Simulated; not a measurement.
# Cl2GeH4Si: single points with varied inputs, part 2 of 2

Gaussian basis; the settings change from run to run. The steps go on from the part before.

## (8) HSE06/aug-cc-pVTZ

This run has coordinates scaled by 0.96, a grid of angular degree 23.

Input file in.yaml:

```yaml
crystal:
  periodic: [false, false, false]
  atoms:
    - {symbol: Cl, position_ang: [1.464160, -1.905055, 0.785640]}
    - {symbol: Si, position_ang: [1.051180, -0.038088, 0.313016]}
    - {symbol: Cl, position_ang: [2.152875, 0.496330, -1.229831]}
    - {symbol: Ge, position_ang: [-1.153854, 0.129701, -0.242786]}
    - {symbol: H, position_ang: [1.448837, 0.770336, 1.412144]}
    - {symbol: H, position_ang: [-1.465722, 1.523004, -0.609992]}
    - {symbol: H, position_ang: [-1.422901, -0.757264, -1.387097]}
    - {symbol: H, position_ang: [-1.986063, -0.273782, 0.905242]}
basis:
  gaussian: {orbitals: aug-cc-pVTZ, final_grid: {core_spheres: 8, valence_spheres: 7, degree: 23}}
hamiltonian: {xc: {name: HSE06}}
output: {forces: true}
```

Started as:

```sh
$ dft run in.yaml --threads 4 --pin off --events-out ev --progress --plain --max-ram 10444MiB
```

The log of the run:

```text
Functional definition: HSE06
  name "HSE06"
  cite "Heyd, Scuseria & Ernzerhof, J. Chem. Phys. 118, 8207 (2003) doi:10.1063/1.1564060"
  cite "Krukau, Vydrov, Izmaylov & Scuseria, J. Chem. Phys. 125, 224106 (2006) doi:10.1063/1.2404663"
  cite "Heyd & Scuseria, J. Chem. Phys. 120, 7274 (2004) doi:10.1063/1.1668634"
  cite "Ernzerhof & Perdew, J. Chem. Phys. 109, 3313 (1998) doi:10.1063/1.476928"
  cite "Perdew, Burke & Ernzerhof, Phys. Rev. Lett. 77, 3865 (1996) doi:10.1103/PhysRevLett.77.3865"
  parent pbe
  parameter a = 0.25
  parameter omega = 0.11/bohr
  # The whole range is PBE's own exchange, as in plane waves. The composition of these papers is wPBEh.
  exchange = pbe_x - a*pbe_x_sr(omega) + a*exact_x_sr(omega)
  correlation = pbe_c
1863 factors; their error is unknown
113 factors; integrals over basis functions are off by at most 4.2e-6 eV
mean field evaluation 1: about -89490.5732 eV, gradient 2.1e1 eV
mean field evaluation 2: about -89490.9965 eV, gradient 1.6e1 eV
mean field evaluation 4: about -89491.6811 eV, gradient 8.4e-1 eV
mean field evaluation 8: about -89492.0004 eV, gradient 5.6e-1 eV
mean field evaluation 16: about -89492.0005 eV, gradient 3.0e-5 eV
mean field -89492.00053462 eV, -3288.7703597906 hartree, gradient 3.0e-5 eV, S^2 0.000000; 0 other end points of the search recorded, 0 dependent functions left out
the calculation of the forces begins
reference -89492.00060567 eV, -3288.7703624016 hartree; 42, 42 occupied and 259, 259 virtual orbitals, 1863 factors
Total energy: -89492.00060567 eV, -3288.7703624016 hartree
Atom 0 at     1.464160    -1.905055     0.785640 Å, force     0.457414    -2.094148     0.571510 eV/Å
Atom 1 at     1.051180    -0.038088     0.313016 Å, force    -0.730271     0.529986     0.381464 eV/Å
Atom 2 at     2.152875     0.496330    -1.229831 Å, force     1.242105     0.639574    -1.722631 eV/Å
Atom 3 at    -1.153854     0.129701    -0.242786 Å, force    -0.088594     0.063984     0.046849 eV/Å
Atom 4 at     1.448837     0.770336     1.412144 Å, force     0.329975     0.782442     1.045103 eV/Å
Atom 5 at    -1.465722     1.523004    -0.609992 Å, force    -0.282976     1.114218    -0.303029 eV/Å
Atom 6 at    -1.422901    -0.757264    -1.387097 Å, force    -0.229622    -0.714852    -0.926542 eV/Å
Atom 7 at    -1.986063    -0.273782     0.905242 Å, force    -0.698031    -0.321205     0.907276 eV/Å
Dipole moment:    -0.194685     0.119084     0.075660 e Å
```

Wall time 9.5 s (4 threads of Intel Xeon at 2.80GHz, shared host); peak memory 1.5 GiB.

Largest force 2.218 eV/Å, dipole 1.15 D.

## (9) r2SCAN0/aug-pcseg-2

Set apart from the defaults: multiplicity 3, atoms shaken by 0.03 Å, D3(BJ) with three-body dispersion, high accuracy, the search for lower states set to off.

Input file in.yaml:

```yaml
crystal:
  periodic: [false, false, false]
  atoms:
    - {symbol: Cl, position_ang: [1.537254, -1.983192, 0.827455]}
    - {symbol: Si, position_ang: [1.097777, -0.028175, 0.352882]}
    - {symbol: Cl, position_ang: [2.257646, 0.507424, -1.308707]}
    - {symbol: Ge, position_ang: [-1.195568, 0.212659, -0.256674]}
    - {symbol: H, position_ang: [1.482218, 0.829514, 1.443350]}
    - {symbol: H, position_ang: [-1.527966, 1.604295, -0.660529]}
    - {symbol: H, position_ang: [-1.531977, -0.773244, -1.450473]}
    - {symbol: H, position_ang: [-2.093971, -0.282402, 0.917103]}
basis:
  gaussian: {orbitals: aug-pcseg-2}
magnetization: {spin_polarized: true, initial_magnetization: 2}
hamiltonian: {xc: {name: r2SCAN0}, dispersion: d3bjatm}
accuracy: high
scf: {lower_state_search: off}
output: {forces: true}
```

Same command.

The log of the run:

```text
Functional definition: r2SCAN0
  name "r2SCAN0"
  cite "Bursch, Neugebauer, Ehlert & Grimme, J. Chem. Phys. 156, 134105 (2022) doi:10.1063/5.0086040"
  cite "Furness, Kaplan, Ning, Perdew & Sun, J. Phys. Chem. Lett. 11, 8208 (2020) doi:10.1021/acs.jpclett.0c02405"
  cite "Furness, Kaplan, Ning, Perdew & Sun, J. Phys. Chem. Lett. 11, 9248 (2020) doi:10.1021/acs.jpclett.0c03077"
  parent r2scan
  parameter a = 0.25
  parameter k0 = 0.174
  parameter k1 = 0.065
  parameter a1 = 4.9479
  exchange = (1 - a)*r2scan_x(k0 = k0, k1 = k1, a1 = a1) + a*exact_x
  correlation = r2scan_c
these checks for a lower state are left out or cut short: stability, starts, cluster_reference, orbital_swaps, neighbouring_geometries, increment
4563 factors; integrals over basis functions are off by at most 4.4e-9 eV
mean field evaluation 1: about -89501.3976 eV, gradient 1.1e1 eV
mean field evaluation 2: about -89501.8847 eV, gradient 7.5e0 eV
mean field evaluation 4: about -89502.1961 eV, gradient 1.3e0 eV
mean field evaluation 8: about -89502.2781 eV, gradient 1.9e-1 eV
mean field evaluation 16: about -89502.2805 eV, gradient 2.5e-2 eV
mean field evaluation 32: about -89502.2825 eV, gradient 7.9e-3 eV
mean field -89502.28250678 eV, -3289.1482152980 hartree, gradient 2.3e-8 eV, S^2 2.009299; 0 other end points of the search recorded, 0 dependent functions left out
the calculation of the forces begins
reference -89502.28252147 eV, -3289.1482158380 hartree; 43, 41 occupied and 258, 260 virtual orbitals, 4563 factors
Total energy: -89502.36516027 eV, -3289.1512527578 hartree
Atom 0 at     1.537254    -1.983192     0.827455 Å, force    -0.559140     0.382580     0.124470 eV/Å
Atom 1 at     1.097777    -0.028175     0.352882 Å, force     0.649682    -1.272384    -0.026968 eV/Å
Atom 2 at     2.257646     0.507424    -1.308707 Å, force     0.610077     0.597328    -0.711540 eV/Å
Atom 3 at    -1.195568     0.212659    -0.256674 Å, force    -1.440203    -1.148399     0.220817 eV/Å
Atom 4 at     1.482218     0.829514     1.443350 Å, force     0.097663     0.561721     0.338648 eV/Å
Atom 5 at    -1.527966     1.604295    -0.660529 Å, force     0.317269     0.763256    -0.089567 eV/Å
Atom 6 at    -1.531977    -0.773244    -1.450473 Å, force     0.338794     0.158994     0.242978 eV/Å
Atom 7 at    -2.093971    -0.282402     0.917103 Å, force    -0.014143    -0.043096    -0.098838 eV/Å
Dipole moment:    -0.332323     0.157572     0.041657 e Å
Checks for a lower state left out: stability, starts, cluster_reference, orbital_swaps, neighbouring_geometries, increment
```

It took 2.8 min on 4 threads of Intel Xeon at 2.80GHz, shared host; peak memory 3.8 GiB.

Largest force 1.855 eV/Å, dipole 1.78 D, ⟨S²⟩ 2.009.

## (10) B3LYP5/cc-pVTZ-DK

This run has charge +1, multiplicity 2, atoms shaken by 0.03 Å, a grid of angular degree 23, finite nuclei.

Input file in.yaml:

```yaml
crystal:
  periodic: [false, false, false]
  atoms:
    - {symbol: Cl, position_ang: [1.538860, -2.054564, 0.818980]}
    - {symbol: Si, position_ang: [1.074344, -0.075100, 0.350335]}
    - {symbol: Cl, position_ang: [2.263000, 0.459489, -1.282818]}
    - {symbol: Ge, position_ang: [-1.176003, 0.188917, -0.246101]}
    - {symbol: H, position_ang: [1.478965, 0.828736, 1.426856]}
    - {symbol: H, position_ang: [-1.500049, 1.630903, -0.658971]}
    - {symbol: H, position_ang: [-1.467980, -0.811536, -1.402467]}
    - {symbol: H, position_ang: [-2.074483, -0.320249, 0.935880]}
basis:
  gaussian: {orbitals: cc-pVTZ-DK, final_grid: {core_spheres: 8, valence_spheres: 7, degree: 23}, nuclear_model: gaussian}
total_charge: 1
magnetization: {spin_polarized: true, initial_magnetization: 1}
hamiltonian: {xc: {name: B3LYP5}}
output: {forces: true}
```

Same command.

The log of the run:

```text
Functional definition: B3LYP5
  name "B3LYP5"
  cite "Stephens, Devlin, Chabalowski & Frisch, J. Phys. Chem. 98, 11623 (1994) doi:10.1021/j100096a001"
  cite "Becke, Phys. Rev. A 38, 3098 (1988) doi:10.1103/PhysRevA.38.3098"
  cite "Lee, Yang & Parr, Phys. Rev. B 37, 785 (1988) doi:10.1103/PhysRevB.37.785"
  cite "Vosko, Wilk & Nusair, Can. J. Phys. 58, 1200 (1980) doi:10.1139/p80-159"
  parameter a0 = 0.2
  parameter ax = 0.72
  parameter ac = 0.81
  exchange = (1 - a0 - ax)*slater_x + ax*b88_x + a0*exact_x
  correlation = (1 - ac)*vwn5_c + ac*lyp_c
1523 factors; their error is unknown
mean field evaluation 1: about -90179.2551 eV, gradient 2.0e1 eV
mean field evaluation 2: about -90178.2458 eV, gradient 2.4e1 eV
mean field evaluation 4: about -90180.9443 eV, gradient 1.5e0 eV
mean field evaluation 8: about -90181.3106 eV, gradient 3.4e-1 eV
mean field evaluation 16: about -90181.3108 eV, gradient 4.3e-4 eV
mean field -90181.31081746 eV, -3314.1020454537 hartree, gradient 2.9e-5 eV, S^2 0.754114; 4 other end points of the search recorded, 0 dependent functions left out
the calculation of the forces begins
reference -90181.31111274 eV, -3314.1020563050 hartree; 42, 41 occupied and 159, 160 virtual orbitals, 1523 factors
Total energy: -90181.31111274 eV, -3314.1020563050 hartree
Relativity: scalar
Atom 0 at     1.538860    -2.054564     0.818980 Å, force    -0.597434     0.922716    -0.095707 eV/Å
Atom 1 at     1.074344    -0.075100     0.350335 Å, force     3.115776    -1.297961    -0.345587 eV/Å
Atom 2 at     2.263000     0.459489    -1.282818 Å, force    -0.763479    -0.038532     0.467068 eV/Å
Atom 3 at    -1.176003     0.188917    -0.246101 Å, force    -3.355754    -0.431131    -0.821849 eV/Å
Atom 4 at     1.478965     0.828736     1.426856 Å, force    -0.201130     0.309548     0.468938 eV/Å
Atom 5 at    -1.500049     1.630903    -0.658971 Å, force     0.481709    -0.065888     0.179324 eV/Å
Atom 6 at    -1.467980    -0.811536    -1.402467 Å, force     0.546946     0.299174     0.225875 eV/Å
Atom 7 at    -2.074483    -0.320249     0.935880 Å, force     0.773365     0.302075    -0.078063 eV/Å
Dipole moment:    -0.207978     0.264206     0.200455 e Å
```

It took 9.5 s on 4 threads of Intel Xeon at 2.80GHz, shared host; peak memory 0.92 GiB.

Largest force 3.482 eV/Å, ⟨S²⟩ 0.754.

## (11) All runs side by side

```
               level  charge  multiplicity               geometry  functions  energy (eV)     time
wB97M-V/x2c-TZVPPall      -1             2                 shaken        230   -90186.575     18 s
wB97X-V/ANO-RCC-VTZP       1             2   scaled, point charge        201   -90168.205     88 s
        B2PLYP/6-31G       0             1                relaxed         76   -89471.017    2.9 s
   HSE06/aug-cc-pVDZ       0             1                relaxed        153   -90037.505    4.7 s
   revPBE/def2-TZVPD       1             2  relaxed, point charge        225   -89485.236     14 s
     wB97/def2-TZVPP       0             1                relaxed        230   -90064.205    6.5 s
   HSE06/aug-cc-pVTZ       0             1                 scaled        301   -89492.001    9.5 s
 r2SCAN0/aug-pcseg-2       0             3                 shaken        301   -89502.365  2.8 min
   B3LYP5/cc-pVTZ-DK       1             2                 shaken        201   -90181.311    9.5 s
```

## (12) Results

What follows sums up all 2 parts.

```
                                         quantity                         value
                                             runs                             9
                                         quickest           B2PLYP/6-31G, 2.9 s
                                          slowest  r2SCAN0/aug-pcseg-2, 2.8 min
spread of total energies, same state and geometry                      593.2 eV
                  dipole, same state and geometry                1.51 to 2.88 D
```

In words: Run time spans a factor of 59, from B2PLYP/6-31G to r2SCAN0/aug-pcseg-2. The jobs differ in tasks and options as well as level. The totals spread over 593 eV; they can't be compared across methods or bases. Some of these runs are scalar-relativistic and others not, which shifts the totals of all-electron atoms past neon by several eV an atom and more; core potentials, where a basis has them, take the core out of the total altogether. At the PBE0-D4/def2-TZVP geometry and in the same state, the sound runs without point charges leave forces up to 2.80 eV/Å (B2PLYP/6-31G). At that geometry and state the dipole changes by 91 % between the lowest and highest value.
